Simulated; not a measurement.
# C₃H₉ClSi: one molecule under many settings, part 2 of 2

Gaussian basis; the settings change from run to run. Earlier steps stand in the parts before.

### 7 PBE0/aug-pcseg-2

Set apart from the defaults: D4 dispersion, the search for lower states set to full.

Input file in.yaml:

```yaml
crystal:
  periodic: [false, false, false]
  atoms:
    - {symbol: Si, position_ang: [-1.773684, 0.781864, 1.003694]}
    - {symbol: C, position_ang: [-0.264460, 0.651039, -0.102973]}
    - {symbol: C, position_ang: [0.490998, -0.662629, 0.049126]}
    - {symbol: C, position_ang: [1.709147, -0.780798, -0.840277]}
    - {symbol: Cl, position_ang: [1.276527, -0.791179, -2.574807]}
    - {symbol: H, position_ang: [-1.378361, 0.666627, 2.435146]}
    - {symbol: H, position_ang: [-2.458531, 2.086952, 0.804726]}
    - {symbol: H, position_ang: [-2.733480, -0.314535, 0.699717]}
    - {symbol: H, position_ang: [-0.587221, 0.775659, -1.141690]}
    - {symbol: H, position_ang: [0.399238, 1.495918, 0.115764]}
    - {symbol: H, position_ang: [-0.172849, -1.510385, -0.147815]}
    - {symbol: H, position_ang: [0.840960, -0.777314, 1.082711]}
    - {symbol: H, position_ang: [2.390327, 0.059024, -0.698776]}
    - {symbol: H, position_ang: [2.248089, -1.709543, -0.655845]}
basis:
  gaussian: {orbitals: aug-pcseg-2}
hamiltonian: {xc: {name: PBE0}, dispersion: d4}
scf: {lower_state_search: full}
output: {forces: true}
```

Launch:

```console
$ dft run in.yaml --threads 4 --pin off --events-out ev --progress --plain --max-ram 10444MiB
```

Log, shortened:

```text
Functional definition: PBE0
  name "PBE0"
  cite "Adamo & Barone, J. Chem. Phys. 110, 6158 (1999) doi:10.1063/1.478522"
  cite "Perdew, Burke & Ernzerhof, Phys. Rev. Lett. 77, 3865 (1996) doi:10.1103/PhysRevLett.77.3865"
  parent pbe
[...]
1850 factors; their error is unknown
[...]
mean field -23649.01636014 eV, -869.0853213561 hartree, gradient 2.8e-5 eV, S^2 0.000000; 0 other end points of the search recorded, 0 dependent functions left out
[...]
reference -23649.01641898 eV, -869.0853235185 hartree; 29, 29 occupied and 416, 416 virtual orbitals, 1850 factors
Total energy: -23649.27789767 eV, -869.0949326830 hartree
Atom 0 at    -1.773684     0.781864     1.003694 Å, force    -0.001595     0.001644    -0.001033 eV/Å
Atom 1 at    -0.264460     0.651039    -0.102973 Å, force     0.006759     0.024904    -0.015875 eV/Å
[...]
Atom 4 at     1.276527    -0.791179    -2.574807 Å, force    -0.006351    -0.001409    -0.039383 eV/Å
Atom 5 at    -1.378361     0.666627     2.435146 Å, force     0.000170    -0.000855    -0.003561 eV/Å
Atom 6 at    -2.458531     2.086952     0.804726 Å, force     0.002292    -0.004326     0.001285 eV/Å
Atom 7 at    -2.733480    -0.314535     0.699717 Å, force     0.003581     0.001841     0.001099 eV/Å
Atom 8 at    -0.587221     0.775659    -1.141690 Å, force     0.008650    -0.000175     0.027283 eV/Å
Atom 9 at     0.399238     1.495918     0.115764 Å, force    -0.016933    -0.022999    -0.010146 eV/Å
Atom 10 at    -0.172849    -1.510385    -0.147815 Å, force     0.017346     0.022705     0.007632 eV/Å
Atom 11 at     0.840960    -0.777314     1.082711 Å, force    -0.007436     0.000382    -0.033251 eV/Å
Atom 12 at     2.390327     0.059024    -0.698776 Å, force    -0.019687    -0.026579    -0.006863 eV/Å
Atom 13 at     2.248089    -1.709543    -0.655845 Å, force    -0.013797     0.031221    -0.007803 eV/Å
Dipole moment:     0.180483     0.005252     0.313361 e Å
```

Run time: 15 s. Hardware: 4 threads of Intel Xeon at 2.60GHz, shared host; peak memory 2.5 GiB.

Largest force 0.073 eV/Å, dipole 1.74 D.

### 8 PBE0/STO-3G

Options: atoms shaken by 0.03 Å, D3(BJ) dispersion, the search for lower states set to off.

Input file in.yaml:

```yaml
crystal:
  periodic: [false, false, false]
  atoms:
    - {symbol: Si, position_ang: [-1.809554, 0.751721, 1.037703]}
    - {symbol: C, position_ang: [-0.291559, 0.651393, -0.128295]}
    - {symbol: C, position_ang: [0.461899, -0.655322, 0.026903]}
    - {symbol: C, position_ang: [1.676865, -0.767322, -0.862675]}
    - {symbol: Cl, position_ang: [1.233121, -0.794793, -2.575526]}
    - {symbol: H, position_ang: [-1.392433, 0.659770, 2.418787]}
    - {symbol: H, position_ang: [-2.428025, 2.118060, 0.750954]}
    - {symbol: H, position_ang: [-2.734167, -0.342317, 0.760839]}
    - {symbol: H, position_ang: [-0.612508, 0.806535, -1.150756]}
    - {symbol: H, position_ang: [0.406966, 1.467784, 0.150279]}
    - {symbol: H, position_ang: [-0.162753, -1.461539, -0.143195]}
    - {symbol: H, position_ang: [0.794498, -0.774248, 1.037268]}
    - {symbol: H, position_ang: [2.401117, 0.071667, -0.675210]}
    - {symbol: H, position_ang: [2.318096, -1.686770, -0.632933]}
basis:
  gaussian: {orbitals: STO-3G}
hamiltonian: {xc: {name: PBE0}, dispersion: d3bj}
scf: {lower_state_search: off}
```

Launched as before.

Log, shortened:

```text
Functional definition: PBE0
  name "PBE0"
  cite "Adamo & Barone, J. Chem. Phys. 110, 6158 (1999) doi:10.1063/1.478522"
  cite "Perdew, Burke & Ernzerhof, Phys. Rev. Lett. 77, 3865 (1996) doi:10.1103/PhysRevLett.77.3865"
  parent pbe
[...]
535 factors; integrals over basis functions are off by at most 4.4e-5 eV
[...]
mean field -23381.86901226 eV, -859.2678374005 hartree, gradient 3.5e-6 eV, S^2 0.000000; 0 other end points of the search recorded, 0 dependent functions left out
reference -23381.86903163 eV, -859.2678381122 hartree; 29, 29 occupied and 13, 13 virtual orbitals, 535 factors
Total energy: -23382.15770399 eV, -859.2784466259 hartree
Checks for a lower state left out: stability, starts, cluster_reference, orbital_swaps, neighbouring_geometries, increment
```

Wall time 0.5 s (4 threads of Intel Xeon at 2.60GHz, shared host).

### 9 HF/cc-pVTZ-DK

Input file in.yaml:

```yaml
crystal:
  periodic: [false, false, false]
  atoms:
    - {symbol: Si, position_ang: [-1.773684, 0.781864, 1.003694]}
    - {symbol: C, position_ang: [-0.264460, 0.651039, -0.102973]}
    - {symbol: C, position_ang: [0.490998, -0.662629, 0.049126]}
    - {symbol: C, position_ang: [1.709147, -0.780798, -0.840277]}
    - {symbol: Cl, position_ang: [1.276527, -0.791179, -2.574807]}
    - {symbol: H, position_ang: [-1.378361, 0.666627, 2.435146]}
    - {symbol: H, position_ang: [-2.458531, 2.086952, 0.804726]}
    - {symbol: H, position_ang: [-2.733480, -0.314535, 0.699717]}
    - {symbol: H, position_ang: [-0.587221, 0.775659, -1.141690]}
    - {symbol: H, position_ang: [0.399238, 1.495918, 0.115764]}
    - {symbol: H, position_ang: [-0.172849, -1.510385, -0.147815]}
    - {symbol: H, position_ang: [0.840960, -0.777314, 1.082711]}
    - {symbol: H, position_ang: [2.390327, 0.059024, -0.698776]}
    - {symbol: H, position_ang: [2.248089, -1.709543, -0.655845]}
basis:
  gaussian: {orbitals: cc-pVTZ-DK}
hamiltonian: {xc: {name: HF}}
output: {forces: true}
```

Same command.

Log, shortened:

```text
Functional definition: HF
  name "HF"
  cite "Fock, Z. Phys. 61, 126 (1930) doi:10.1007/BF01340294"
  parent pbe
[...]
1928 factors; their error is unknown
[...]
mean field -23657.74144508 eV, -869.4059623137 hartree, gradient 1.6e-5 eV, S^2 0.000000; 0 other end points of the search recorded, 0 dependent functions left out
[...]
reference -23657.74144508 eV, -869.4059623137 hartree; 29, 29 occupied and 255, 255 virtual orbitals, 1928 factors
Total energy: -23657.74144508 eV, -869.4059623137 hartree
Relativity: scalar
Atom 0 at    -1.773684     0.781864     1.003694 Å, force    -0.294743     0.046398     0.204195 eV/Å
Atom 1 at    -0.264460     0.651039    -0.102973 Å, force     0.060594     0.389830    -0.322419 eV/Å
Atom 2 at     0.490998    -0.662629     0.049126 Å, force    -0.097135    -0.416230     0.309637 eV/Å
[...]
Atom 4 at     1.276527    -0.791179    -2.574807 Å, force     0.005563    -0.049417    -0.277374 eV/Å
Atom 5 at    -1.378361     0.666627     2.435146 Å, force    -0.040451     0.015480    -0.126387 eV/Å
Atom 6 at    -2.458531     2.086952     0.804726 Å, force     0.067543    -0.122003     0.016555 eV/Å
Atom 7 at    -2.733480    -0.314535     0.699717 Å, force     0.081553     0.106507     0.030560 eV/Å
Atom 8 at    -0.587221     0.775659    -1.141690 Å, force     0.091745    -0.016477     0.354978 eV/Å
Atom 9 at     0.399238     1.495918     0.115764 Å, force    -0.172571    -0.240505    -0.065725 eV/Å
Atom 10 at    -0.172849    -1.510385    -0.147815 Å, force     0.213374     0.268972     0.056013 eV/Å
Atom 11 at     0.840960    -0.777314     1.082711 Å, force    -0.091673     0.039680    -0.320736 eV/Å
Atom 12 at     2.390327     0.059024    -0.698776 Å, force    -0.252884    -0.339562    -0.060028 eV/Å
Atom 13 at     2.248089    -1.709543    -0.655845 Å, force    -0.206448     0.362228    -0.078286 eV/Å
Dipole moment:     0.181968     0.008719     0.348915 e Å
```

It took 5 s on 4 threads of Intel Xeon at 2.60GHz, shared host; peak memory 1.1 GiB.

Largest force 0.696 eV/Å, dipole 1.89 D.

### 10 r2SCANh/cc-pVTZ

Set apart from the defaults: the search for lower states set to off.

Changes to in.yaml since step 9:

```diff
@@ -18,4 +18,4 @@
 basis:
-  gaussian: {orbitals: cc-pVTZ-DK}
-hamiltonian: {xc: {name: HF}}
-output: {forces: true}
+  gaussian: {orbitals: cc-pVTZ}
+hamiltonian: {xc: {name: r2SCANh}}
+scf: {lower_state_search: off}
```

The command is unchanged.

Log, shortened:

```text
Functional definition: r2SCANh
  name "r2SCANh"
  cite "Bursch, Neugebauer, Ehlert & Grimme, J. Chem. Phys. 156, 134105 (2022) doi:10.1063/5.0086040"
  cite "Furness, Kaplan, Ning, Perdew & Sun, J. Phys. Chem. Lett. 11, 8208 (2020) doi:10.1021/acs.jpclett.0c02405"
  cite "Furness, Kaplan, Ning, Perdew & Sun, J. Phys. Chem. Lett. 11, 9248 (2020) doi:10.1021/acs.jpclett.0c03077"
  parent r2scan
[...]
1580 factors; their error is unknown
[...]
mean field -23656.49515653 eV, -869.3601620541 hartree, gradient 4.1e-6 eV, S^2 0.000000; 0 other end points of the search recorded, 0 dependent functions left out
reference -23656.49516913 eV, -869.3601625173 hartree; 29, 29 occupied and 255, 255 virtual orbitals, 1580 factors
Total energy: -23656.49516913 eV, -869.3601625173 hartree
Checks for a lower state left out: stability, starts, cluster_reference, orbital_swaps, neighbouring_geometries, increment
```

Wall time 3.4 s (4 threads of Intel Xeon at 2.60GHz, shared host); peak memory 0.67 GiB.

### 11 All runs side by side

```csv
level,charge,multiplicity,geometry,functions,energy (eV),time
PBE-QIDH/def2-mTZVPP,1,2,shaken,156,-23628.565,19 s
PBE-QIDH/pcseg-2,0,1,shaken,284,-23634.074,16 s
RPBE/def2-TZVPP,0,1,relaxed,303,-23659.922,1.8 s
RPBE/6-31G*,0,1,relaxed,101,-23655.369,0.55 s
r2SCAN/def2-SVPD,0,1,relaxed,183,-23646.318,13 s
PBE0/aug-pcseg-2,0,1,relaxed,445,-23649.278,15 s
PBE0/STO-3G,0,1,shaken,42,-23382.158,0.5 s
HF/cc-pVTZ-DK,0,1,relaxed,284,-23657.741,5 s
r2SCANh/cc-pVTZ,0,1,relaxed,284,-23656.495,3.4 s
```

### 12 Outcome

The summary covers parts 1 to 2.

| quantity | value |
| --- | --- |
| runs | 9 |
| quickest | PBE0/STO-3G, 0.5 s |
| slowest | PBE-QIDH/def2-mTZVPP, 19 s |
| spread of total energies, same state and geometry | 13.6 eV |
| dipole, same state and geometry | 1.74 to 1.89 D |

In words: PBE-QIDH/def2-mTZVPP took 37 times as long as PBE0/STO-3G. The jobs differ in tasks and options as well as level. The totals spread over 14 eV; they can't be compared across methods or bases. Some of these runs are scalar-relativistic and others not, which shifts the totals of all-electron atoms past neon by several eV an atom and more; core potentials, where a basis has them, take the core out of the total altogether. At the PBE0-D4/def2-TZVP geometry and in the same state, the sound runs without point charges leave forces up to 0.70 eV/Å (HF/cc-pVTZ-DK), against 15.8 eV/Å where the atoms were moved. At that geometry and state the dipole changes by 9 % between the lowest and highest value.
